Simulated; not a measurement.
# Al2CdS4: a trial structure relaxed, part 2 of 2

Where does Al2CdS4 go from the start given, structure reported for this formula (I-4, No. 82)?

DFT PBEsol, scalar-relativistic, plane waves, PAW.

## (4) Relaxing cell and atoms

input.yaml

```yaml
crystal:
  lattice:
    - [-2.7450662555, 2.7450662555, 5.1107290719]
    - [2.7450662555, -2.7450662555, 5.1107290719]
    - [2.7450662555, 2.7450662555, -5.1107290719]
  atoms:
    - { symbol: Al, position: [0.75, 0.25, 0.5] }
    - { symbol: Al, position: [0.0, 0.0, 0.0] }
    - { symbol: Cd, position: [0.5, 0.5, 0.0] }
    - { symbol: S, position: [0.3668421263, 0.3655422271, 0.4598100003] }
    - { symbol: S, position: [0.6344577729, 0.0942677731, 0.0012998991] }
    - { symbol: S, position: [0.9057322269, 0.907032126, 0.5401899997] }
    - { symbol: S, position: [0.092967874, 0.6331578737, 0.9987001009] }
basis:
  ecutwfc: 420
kpoints:
  mp_grid: { grid: [6, 6, 6] }
hamiltonian:
  xc: pbesol
scf:
  occupations: { method: gaussian, width: 0.02 }
output:
  forces: true
  stress: true
  eigenvalues: true
relax:
  adjacent_minimum: "off"
  f_tol: 0.01
  max_steps: 80
  cell: { stress_tol: 0.05 }
```

Launch:

```sh
> dft run input.yaml --threads 1 --pin off --max-ram 2560MiB --backend cpu --events-out ev --progress --plain --runs-dir out
```

The log of the run:

```text
Warning: RAYON_NUM_THREADS=1 ignored (pool sized by the plan → 1); use --threads N
Engine: dft, x86_64-unknown-linux-gnu
Pseudopotentials: kind: paw
Pseudopotential: Al, paw, valence charge 3, recommended cutoff 420 eV (normal), Al.paw
Pseudopotential: Cd, paw, valence charge 20, recommended cutoff 420 eV (normal), Cd.paw
Pseudopotential: S, paw, valence charge 6, recommended cutoff 420 eV (normal), S.paw
Functional definition: PBEsol
  exchange = pbesol_x
  correlation = pbesol_c
Crystal: 7 atoms, lattice volume = 154.045 Å³
Basis set: ecut = 420 eV, 2993 PW (Γ), exchange–correlation on 90×90×90 points (8 copies of the dense FFT grid, shifted against one another)
Bands: 32, of which v1, the nominal top of the filled ones, is band 25 counted from 1 (24 counted from 0)
Symmetry: 4 space group operations
Space group: I-4 (ITA 82), of the structure as read, at distance tolerance 5.4e-5 Å
k-points: 36 of 216 (time reversal used)
Non-local potential: Al, projectors of the file, l = 0: 2, l = 1: 2, l = 2: 1
Non-local potential: Cd, projectors of the file, l = 0: 3, l = 1: 2, l = 2: 2, l = 3: 1
Non-local potential: S, projectors of the file, l = 0: 2, l = 1: 2, l = 2: 2
PAW form: soft (Blöchl's): semilocal exchange-correlation on the pseudo side does not see the compensation charge
PAW frozen core: Al, regenerated for the run's functional, and the local potential with it (the file was generated under x = pbe(κ = 0.804, μ = 0.2195149727645171), c = pbe(β = 0.06672455060314922))
PAW frozen core: Cd, regenerated for the run's functional, and the local potential with it (the file was generated under x = pbe(κ = 0.804, μ = 0.2195149727645171), c = pbe(β = 0.06672455060314922))
PAW frozen core: S, regenerated for the run's functional, and the local potential with it (the file was generated under x = pbe(κ = 0.804, μ = 0.2195149727645171), c = pbe(β = 0.06672455060314922))
PAW one-centre angular grid: Al, 110 points (default); XC on 64 Gauss nodes
PAW one-centre angular grid: Cd, 590 points (default); XC on 64 Gauss nodes
PAW one-centre angular grid: S, 110 points (default); XC on 64 Gauss nodes
Initial density: superposition of atomic densities (neutral atoms: chi_scale 0, normalization atom), corrected by the library's trained network
Initial wavefunctions: pseudopotential atomic-orbital guess
Functional: x = pbesol(κ = 0.804, μ = 0.12345679012345678), c = pbesol(β = 0.046)
SCF iter   1: F=—  HF=-12779.506913 eV  |F-HF|=—  |Δ(HF+E_count)|=         —  Δρ=4.05e-3  dr2=3.74e-2  ethr=1.77e-3  ⟨swp⟩=7.4  Hψ=5571  notcnv=0  defer=2
preconditioner: auto → Resta (q_TF=auto, 2.262 Å⁻¹)  ε∞=4.5  [insulator: Δε(μ)=2.818 eV  Ē_g=10.334 eV  σ=0.020 eV  W_gap=1.00  n_scr=30 (ndim 8)  ℏωp=19.4 eV  f_vac=0.002  D(μ)=0.00/eV (n_scr^D=0)  ε∞_Penn≈4.5]
SCF iter   2: F=—  HF=-12779.499011 eV  |F-HF|=—  |Δ(HF+E_count)|=   7.90e-3  Δρ=1.65e-3  dr2=6.65e-3  ethr=7.49e-5  ⟨swp⟩=3.0  Hψ=2390  notcnv=0  defer=57
SCF iter   3: F=—  HF=-12779.497775 eV  |F-HF|=—  |Δ(HF+E_count)|=   1.24e-3  Δρ=4.20e-4  dr2=3.47e-4  ethr=1.33e-5  ⟨swp⟩=2.0  Hψ=1554  notcnv=0  defer=57
SCF iter   4: F=—  HF=-12779.497850 eV  |F-HF|=—  |Δ(HF+E_count)|=   7.56e-5  Δρ=1.83e-4  dr2=5.18e-5  ethr=6.93e-7  ⟨swp⟩=2.8  Hψ=2138  notcnv=0  defer=57
SCF iter   5: F=—  HF=-12779.497932 eV  |F-HF|=—  |Δ(HF+E_count)|=   8.22e-5  Δρ=4.47e-5  dr2=2.97e-6  ethr=1.04e-7  ⟨swp⟩=2.0  Hψ=1956  notcnv=0  defer=57
SCF iter   6: F=—  HF=-12779.497936 eV  |F-HF|=—  |Δ(HF+E_count)|=   3.63e-6  Δρ=1.41e-5  dr2=3.41e-7  ethr=5.95e-9  ⟨swp⟩=2.0  Hψ=1719  notcnv=0  defer=57
SCF iter   7: F=-12779.497936 eV  HF=-12779.497936 eV  |F-HF|=1.74e-8  |Δ(HF+E_count)|=   2.47e-7  Δρ=2.65e-6  dr2=1.18e-8  ethr=2.00e-10  ⟨swp⟩=9.0  Hψ=5046  notcnv=0
SCF 1 converged in 7 iterations: F = -12779.497936 eV  dr2 = 1.18e-8
relax step   1: F+E_penalty+E_count = -12779.49793626 eV  Δ(F+E_penalty+E_count) = +0.000e0 eV  max|allowed force component| = 1.502e-2 eV/Å  Δτ_max = 0.0000 Å  P = +0.086 GPa  Ω = 154.045 Å³  (7 SCF iters, dr2 threshold 1.00e-7 eV, accepted)
Crystal: 7 atoms, lattice volume = 154.709 Å³
Basis set: ecut = 420 eV, 3041 PW (Γ), exchange–correlation on 90×90×90 points (8 copies of the dense FFT grid, shifted against one another)
Initial density: handed on by an earlier stage of this run
Initial wavefunctions: those handed on with the density
iter 1 solved again at ethr=7.15e-7 eV; its pass at ethr=3.10e-3 eV (dr2=3.58e-4 eV) is discarded
SCF iter   1: F=—  HF=-12779.499033 eV  |F-HF|=—  |Δ(HF+E_count)|=         —  Δρ=4.46e-4  dr2=2.98e-4  ethr=7.15e-7  ⟨swp⟩=2.2  Hψ=6068  notcnv=0
preconditioner: auto → Resta (q_TF=auto, 2.260 Å⁻¹)  ε∞=4.5  [insulator: Δε(μ)=2.845 eV  Ē_g=10.356 eV  σ=0.020 eV  W_gap=1.00  n_scr=30 (ndim 8)  ℏωp=19.3 eV  f_vac=0.001  D(μ)=0.00/eV (n_scr^D=0)  ε∞_Penn≈4.5]
SCF iter   2: F=—  HF=-12779.498983 eV  |F-HF|=—  |Δ(HF+E_count)|=   5.00e-5  Δρ=2.40e-4  dr2=8.24e-5  ethr=5.96e-7  ⟨swp⟩=2.0  Hψ=1578  notcnv=0
SCF iter   3: F=—  HF=-12779.498952 eV  |F-HF|=—  |Δ(HF+E_count)|=   3.14e-5  Δρ=4.42e-5  dr2=3.82e-6  ethr=1.65e-7  ⟨swp⟩=2.4  Hψ=1692  notcnv=0
SCF iter   4: F=—  HF=-12779.499016 eV  |F-HF|=—  |Δ(HF+E_count)|=   6.38e-5  Δρ=2.11e-5  dr2=5.96e-7  ethr=7.63e-9  ⟨swp⟩=2.0  Hψ=2002  notcnv=0
SCF iter   5: F=-12779.499016 eV  HF=-12779.499016 eV  |F-HF|=2.83e-8  |Δ(HF+E_count)|=   2.15e-8  Δρ=5.27e-6  dr2=5.32e-8  ethr=1.38e-10  ⟨swp⟩=2.6  Hψ=4549  notcnv=0
SCF 2 converged in 5 iterations: F = -12779.499016 eV  dr2 = 5.32e-8
relax step   2: F+E_penalty+E_count = -12779.49901579 eV  Δ(F+E_penalty+E_count) = -1.080e-3 eV  max|allowed force component| = 7.216e-3 eV/Å  Δτ_max = 0.0082 Å  P = -0.019 GPa  Ω = 154.709 Å³  energy of the carried Pulay correction = -8.314e-5 eV  (5 SCF iters, dr2 threshold 6.88e-8 eV, accepted)
Crystal: 7 atoms, lattice volume = 154.825 Å³
Basis set: ecut = 420 eV, 3025 PW (Γ), exchange–correlation on 90×90×90 points (8 copies of the dense FFT grid, shifted against one another)
iter 1 solved again at ethr=4.11e-7 eV; its pass at ethr=3.10e-3 eV (dr2=2.05e-4 eV) is discarded
SCF iter   1: F=—  HF=-12779.499351 eV  |F-HF|=—  |Δ(HF+E_count)|=         —  Δρ=3.01e-4  dr2=1.78e-4  ethr=4.11e-7  ⟨swp⟩=3.0  Hψ=6228  notcnv=0
preconditioner: auto → Resta (q_TF=auto, 2.260 Å⁻¹)  ε∞=4.5  [insulator: Δε(μ)=2.831 eV  Ē_g=10.358 eV  σ=0.020 eV  W_gap=1.00  n_scr=30 (ndim 8)  ℏωp=19.3 eV  f_vac=0.000  D(μ)=0.00/eV (n_scr^D=0)  ε∞_Penn≈4.5]
SCF iter   2: F=—  HF=-12779.499335 eV  |F-HF|=—  |Δ(HF+E_count)|=   1.61e-5  Δρ=1.63e-4  dr2=4.09e-5  ethr=3.56e-7  ⟨swp⟩=2.2  Hψ=1539  notcnv=0
SCF iter   3: F=—  HF=-12779.499316 eV  |F-HF|=—  |Δ(HF+E_count)|=   1.93e-5  Δρ=3.31e-5  dr2=1.78e-6  ethr=8.18e-8  ⟨swp⟩=2.1  Hψ=1503  notcnv=0
SCF iter   4: F=—  HF=-12779.499389 eV  |F-HF|=—  |Δ(HF+E_count)|=   7.30e-5  Δρ=7.45e-6  dr2=6.93e-8  ethr=3.56e-9  ⟨swp⟩=2.5  Hψ=1813  notcnv=0
SCF iter   5: F=-12779.499389 eV  HF=-12779.499389 eV  |F-HF|=1.12e-8  |Δ(HF+E_count)|=   1.03e-8  Δρ=3.91e-6  dr2=1.85e-8  ethr=6.32e-11  ⟨swp⟩=4.1  Hψ=3847  notcnv=0
SCF 3 converged in 5 iterations: F = -12779.499389 eV  dr2 = 1.85e-8
relax step   3: F+E_penalty+E_count = -12779.49938888 eV  Δ(F+E_penalty+E_count) = -3.731e-4 eV  max|allowed force component| = 7.013e-4 eV/Å  Δτ_max = 0.0032 Å  P = -0.018 GPa  Ω = 154.825 Å³  energy of the carried Pulay correction = -9.767e-5 eV  (5 SCF iters, dr2 threshold 3.16e-8 eV, accepted)
Initial wavefunctions: pseudopotential atomic-orbital guess (no wavefunctions were taken with the density)
iter 1 solved again at ethr=2.60e-7 eV; its pass at ethr=3.10e-3 eV (dr2=1.30e-4 eV) is discarded
SCF iter   1: F=—  HF=-12779.499432 eV  |F-HF|=—  |Δ(HF+E_count)|=         —  Δρ=1.10e-5  dr2=4.70e-8  ethr=2.60e-7  ⟨swp⟩=3.0  Hψ=8789  notcnv=0
eigensolver tolerance schedule: the retry pair's looser diagonalisation over-reported the residual by 2766.30 of it (diagonalisation noise at 0.30 of the residual, at the tolerance the schedule requests for it); recorded, not acted on — ethr = c·dr2/N_el stays at c = 1.0e-1
preconditioner: auto → Resta (q_TF=auto, 2.260 Å⁻¹)  ε∞=4.5  [insulator: Δε(μ)=2.830 eV  Ē_g=10.359 eV  σ=0.020 eV  W_gap=1.00  n_scr=30 (ndim 8)  ℏωp=19.3 eV  f_vac=0.000  D(μ)=0.00/eV (n_scr^D=0)  ε∞_Penn≈4.5]
SCF iter   2: F=—  HF=-12779.499497 eV  |F-HF|=—  |Δ(HF+E_count)|=   6.53e-5  Δρ=4.82e-6  dr2=6.99e-9  ethr=9.39e-11  ⟨swp⟩=2.0  Hψ=2053  notcnv=0
SCF iter   3: F=—  HF=-12779.499497 eV  |F-HF|=—  |Δ(HF+E_count)|=   3.47e-8  Δρ=1.75e-6  dr2=1.24e-9  ethr=1.40e-11  ⟨swp⟩=2.0  Hψ=2039  notcnv=0
SCF iter   4: F=—  HF=-12779.499497 eV  |F-HF|=—  |Δ(HF+E_count)|=   5.22e-9  Δρ=1.85e-7  dr2=8.91e-11  ethr=2.47e-12  ⟨swp⟩=2.8  Hψ=2226  notcnv=0
SCF iter   5: F=-12779.499497 eV  HF=-12779.499497 eV  |F-HF|=5.46e-12  |Δ(HF+E_count)|=  7.46e-11  Δρ=6.42e-8  dr2=7.53e-12  ethr=1.00e-12  ⟨swp⟩=4.1  Hψ=3615  notcnv=0
SCF 4 converged in 5 iterations: F = -12779.499497 eV  dr2 = 7.53e-12
relax step   4: F+E_penalty+E_count = -12779.49949693 eV  Δ(F+E_penalty+E_count) = -1.080e-4 eV  max|allowed force component| = 6.983e-4 eV/Å  Δτ_max = 0.0000 Å  P = -0.017 GPa  Ω = 154.825 Å³  stress off target by 3.91e-2 GPa  SCF on the basis re-selected at this cell (its energy is not comparable with the rows above)  (5 SCF iters)
basis re-selected at this cell: Δ(F+E_penalty+E_count) = -1.080e-4 eV, ΔP = +0.001 GPa vs the last step (what re-selecting the basis moved, of the pressure what is left beyond the Pulay correction that the steps carried, after the strain that the cell walked since its last selection, with what the two solves' SCF thresholds leave and, on support functions, any second-order correction that the steps lacked; it is no measure of the basis error at this ecutwfc). This SCF's stress stands 3.91e-2 GPa from its target on what of the cell is left free (relax.cell.stress_tol is 5.00e-2 GPa) and its largest allowed force component is 6.98e-4 eV/Å (relax.f_tol is 1.00e-2 eV/Å): within both
SCF converged after 5 iterations
Free energy (F): -12779.499497 eV
Harris-Foulkes:  -12779.499497 eV  (|F-HF|=5.46e-12)
Internal energy: -12779.499497 eV  (E = F + TS)
E sigma→0 (E₀):  -12779.499497 eV
Fermi energy:    5.933308 eV
--- Per-component energies (eV) ---
  E_band       = -559.848898
  E_kinetic    = 980.127053
  E_local      = -5224.831185  (includes V_loc(G=0)·N_el)
  E_nonlocal   = 171.522164
  E_hartree    = 2354.877451
  E_xc         = -639.140173
  E_vxc        = -629.342264  (∫ρ·V_xc dr)
  E_paw        = -7260.399344  (= ΣΔE_a)
  E_vpaw       = -567.079529  (= ΣTr[D̂ρ^β])
  E_aug_tail   = 0.000014  (compensation charges beyond the density's cutoff)
  E_ewald      = -3162.283512
  E_core_change = 0.628035  (= ΣΔE_core)
  E_smearing   = -0.000000  (= −TS)
  E_closure    = -0.000000  (closes the sum)
  Σ components = -12779.499497   (vs F -12779.499497, Δ=0.00e0)
--- Forces (eV/Å), atoms counted from 1 ---
  atom   1  Al     0.00000000    -0.00000000     0.00000000
  atom   2  Al     0.00000000     0.00000000    -0.00000000
  atom   3  Cd     0.00000000    -0.00000000    -0.00000000
  atom   4  S     -0.00008753    -0.00069831     0.00042088
  atom   5  S     -0.00069831     0.00008753    -0.00042088
  atom   6  S      0.00008753     0.00069831     0.00042088
  atom   7  S      0.00069831    -0.00008753    -0.00042088
  max |Σ_I F_I| component: 3.01e-17 eV/Å
--- Stress (GPa, compression-positive) ---
       -0.005692       0.000003      -0.000000
       -0.000003      -0.005692       0.000000
       -0.000000       0.000000      -0.039087
  P = ⅓ Tr σ = -0.0168 GPa (-0.168 kbar)
--- Band table (eV; the first three rows and the last of 36) ---
  k-point 0: bands = ["-96.3422", "-57.4626", "-57.4344", "-57.4344", "-8.0774", "-6.6694", "-6.6694", "-6.5701", "-2.5000", "-2.4883", "-2.4255", "-2.4255", "-2.4218", "-0.6436", "0.6684", "1.4187", "1.5467", "1.5467", "2.2158", "2.4561", "3.2655", "3.2655", "4.4602", "4.4748", "4.4748", "7.3482", "7.9274", "9.1358", "10.4910", "10.4910", "11.1908", "11.1908"]
  k-point 1: bands = ["-96.3422", "-57.4626", "-57.4344", "-57.4344", "-7.9497", "-6.7657", "-6.7310", "-6.5875", "-2.5020", "-2.4796", "-2.4725", "-2.4297", "-2.4014", "-0.6111", "0.3891", "1.3864", "1.6308", "1.8961", "2.2680", "2.5744", "3.2682", "3.4899", "3.7925", "4.2796", "4.4415", "8.0449", "8.5278", "9.6490", "10.1883", "10.5318", "10.8426", "10.9183"]
  k-point 2: bands = ["-96.3422", "-57.4626", "-57.4344", "-57.4344", "-7.6198", "-6.9695", "-6.8389", "-6.6819", "-2.5640", "-2.4672", "-2.4472", "-2.4323", "-2.3915", "-0.5787", "-0.0764", "1.1149", "1.5752", "2.1681", "2.6181", "2.9987", "3.3433", "3.6307", "3.7949", "4.2203", "4.4255", "8.7102", "9.1365", "9.4080", "10.1865", "10.4505", "10.6367", "11.2572"]
  k-point 35: bands = ["-96.3422", "-57.4626", "-57.4344", "-57.4344", "-7.4834", "-7.3235", "-6.6840", "-6.6840", "-2.6577", "-2.4865", "-2.4865", "-2.4457", "-2.4393", "-0.3218", "0.3102", "1.5935", "2.1237", "2.1237", "2.5073", "3.3732", "3.3788", "3.4342", "3.4342", "4.0730", "4.0730", "8.1137", "8.1137", "8.3708", "9.0630", "9.5876", "9.6295", "10.4271"]
--- Relaxed structure (3 steps of the walk, 3 accepted, 1 SCFs on fresh bases) ---
  F+E_penalty+E_count = -12779.49949693 eV   max|allowed force component| = 6.983e-4 eV/Å   (the final SCF, on the basis selected at the relaxed cell)
  cell:  # Å, volume = 154.8254 Å³
    - [-2.7598507433975445, 2.7598507433975445, 5.081723329467419]
    - [2.7598507433975445, -2.7598507433975445, 5.081723329467419]
    - [2.7598507433975445, 2.7598507433975445, -5.081723329467419]
  atoms:
    - { symbol: Al, position: [0.75, 0.24999999999999997, 0.49999999999999994] }
    - { symbol: Al, position: [3.4766789862172294e-17, -3.9153671727247675e-17, 0.0] }
    - { symbol: Cd, position: [0.5, 0.5, 5.6853042067379735e-19] }
    - { symbol: S, position: [0.3678870145850302, 0.36386588198776826, 0.4597767740271529] }
    - { symbol: S, position: [0.6361341180122317, 0.09591089203938452, 0.0040211325972620005] }
    - { symbol: S, position: [0.9040891079606154, 0.9081102405578771, 0.5402232259728472] }
    - { symbol: S, position: [0.09188975944212269, 0.6321129854149696, 0.995978867402738] }
```

Run time: 38 s. Hardware: 1 thread of Intel Xeon Platinum 8375C at 2.90GHz (Ice Lake), shared host; peak memory 0.53 GiB.

The steps of the relaxation:

| step | energy from step 1 (eV/cell) | largest force component (eV/Å) | pressure (GPa) | volume (Å³) |
| --- | --- | --- | --- | --- |
| 1 | 0.0000 | 0.0150 | 0.09 | 154.05 |
| 2 | -0.0011 | 0.0072 | -0.02 | 154.71 |
| 3 | -0.0015 | 0.0007 | -0.02 | 154.83 |
| 4 | -0.0016 | 0.0007 | -0.02 | 154.83 |

Step 1 is the start. Step 4 repeats the geometry before it on a plane-wave basis chosen anew for that cell, so its energy need not be comparable with the rows above.

Lengths and angles in the start's conventional setting:

|  | before | after | change |
| --- | --- | --- | --- |
| a (Å) | 5.490 | 5.520 | +0.5 % |
| b (Å) | 5.490 | 5.520 | +0.5 % |
| c (Å) | 10.221 | 10.163 | -0.6 % |
| volume (Å³/atom) | 22.01 | 22.12 | +0.5 % |
| shortest distance (Å) | 2.264 | 2.262 | -0.1 % |
| space group (0.01 Å) | I-4 | I-4 | same |

The run keeps the 4 symmetry operations of the start, so it could not have lowered the symmetry.

## (5) Results

The summary covers parts 1 to 2. Changes of volume or cell count from the first structure of part 1.

Formation energies count from the elements, computed with the same settings in runs not shown here.

```
                          quantity                                                                       value
               cell (conventional)  a = 5.520 Å, b = 5.520 Å, c = 10.163 Å, α = 90.00°, β = 90.00°, γ = 90.00°
                       space group                                                                I-4 (No. 82)
                            volume                                                               22.12 Å³/atom
                   gap on the mesh                                                                     2.83 eV
formation energy from the elements                                                              -0.968 eV/atom
```

The space group stayed I-4, and from the first guess the volume went from 22.82 to 22.12 Å³/atom. With -0.97 eV/atom it lies under the elements, which doesn't yet make it stable against other compounds of them.

These are semilocal Kohn-Sham gaps, which aren't the measured quantity. Such gaps usually fall short of the measured ones.
